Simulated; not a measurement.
# AlGaSiH+ (quintet): inputs that go wrong

1 input is run for AlGaSiH+ (quintet) as typed; the log has to tell whether the result can be used and what must change.

Computed with an electronic-structure code, Gaussian basis. Level: the settings change from run to run.

28 further runs of the same task are left out: 2 for a known fault of the program, 16 that didn't finish, 10 set aside as unsound or not needed. Runs told in other sessions of the task aren't counted.

### Step 1. The geometry

The geometry is a PBE0/def2-TZVP stationary point (not a proven minimum) of the parent state, kept for this charge and spin. No spin-orbit coupling is included. The filled d shell of Ga may be among the frozen orbitals whatever the setting's name suggests.

4 atoms, charge 1, spin multiplicity 5.

Atoms are counted from 1 here; the program's logs count them from 0.

Bond lengths: Ga1–Al2 2.642 Å, Ga1–H4 1.921 Å, Al2–Si3 2.391 Å, Al2–H4 1.811 Å. Angles: Al2–Ga1–H4 43.3°, Ga1–Al2–Si3 171.6°, Ga1–Al2–H4 46.7°, Si3–Al2–H4 125.0°, Ga1–H4–Al2 90.1°.

### Step 2. Input 1

Input file in.yaml:

```yaml
crystal:
  periodic: [false, false, false]
  atoms:
    - {symbol: Ga, position_ang: [-0.000001, -0.279644, 2.283217]}
    - {symbol: Al, position_ang: [0.000001, -0.438476, -0.354113]}
    - {symbol: Si, position_ang: [-0.000002, -0.232433, -2.736259]}
    - {symbol: H, position_ang: [0.000003, 0.950553, 0.807155]}
basis:
  gaussian: {orbitals: cc-pVDZ}
total_charge: 1
magnetization: {spin_polarized: false, initial_magnetization: 4}
correlation: {active_space: {ras: {orbitals: [3, 4, 37], electrons: 11, max_holes: 2, max_particles: 2}, fixed_orbitals: true}}
scf: {lower_state_search: full}
```

Started as:

```console
$ dft run in.yaml --threads 1 --pin off --events-out ev --progress --plain --max-ram 2393MiB
```

The log of the run:

```text
Functional definition: HF
  name "HF"
  cite "Fock, Z. Phys. 61, 126 (1930) doi:10.1007/BF01340294"
  parent pbe
  exchange = exact_x
  correlation = 0
733 factors; integrals over basis functions are off by at most 1.1e-3 eV
mean field evaluation 1: about -66782.7044 eV, gradient 8.8e0 eV
mean field evaluation 2: about -66782.7099 eV, gradient 8.8e0 eV
mean field evaluation 4: about -66784.2982 eV, gradient 2.7e0 eV
mean field evaluation 8: about -66784.8921 eV, gradient 4.8e-1 eV
mean field evaluation 16: about -66784.9144 eV, gradient 1.4e-6 eV
mean field evaluation 32: about -66784.8900 eV, gradient 6.2e-1 eV
mean field evaluation 64: about -66750.8807 eV, gradient 7.3e1 eV
mean field evaluation 96: about -66721.7374 eV, gradient 2.6e2 eV
mean field evaluation 128: about -66784.4557 eV, gradient 2.6e0 eV
mean field evaluation 160: about -66754.1502 eV, gradient 4.2e1 eV
mean field evaluation 192: about -66784.9144 eV, gradient 3.0e-6 eV
mean field -66784.91435173 eV, -2454.3003339854 hartree, gradient 1.4e-6 eV, S^2 6.000000; 10 other end points of the search recorded, 0 dependent functions left out
reference -66784.91435173 eV, -2454.3003339854 hartree; 31, 27 occupied and 37, 41 virtual orbitals, 733 factors
Error: 11 electrons in 44 orbitals form no window around the highest filled level of the reference
```

Run time: 15 s. Hardware: 1 thread of Arm Neoverse N1, shared host.

Diagnosis: The run stopped with an error. The electron count of the restricted space is wrong. To mend it, count the correlated electrons again.

### Step 3. Summary

```
input         level                ended                                                cause  time
    1  CISD/cc-pVDZ  stopped by an error  the electron count of the restricted space is wrong  15 s
```

1 stopped by an error.
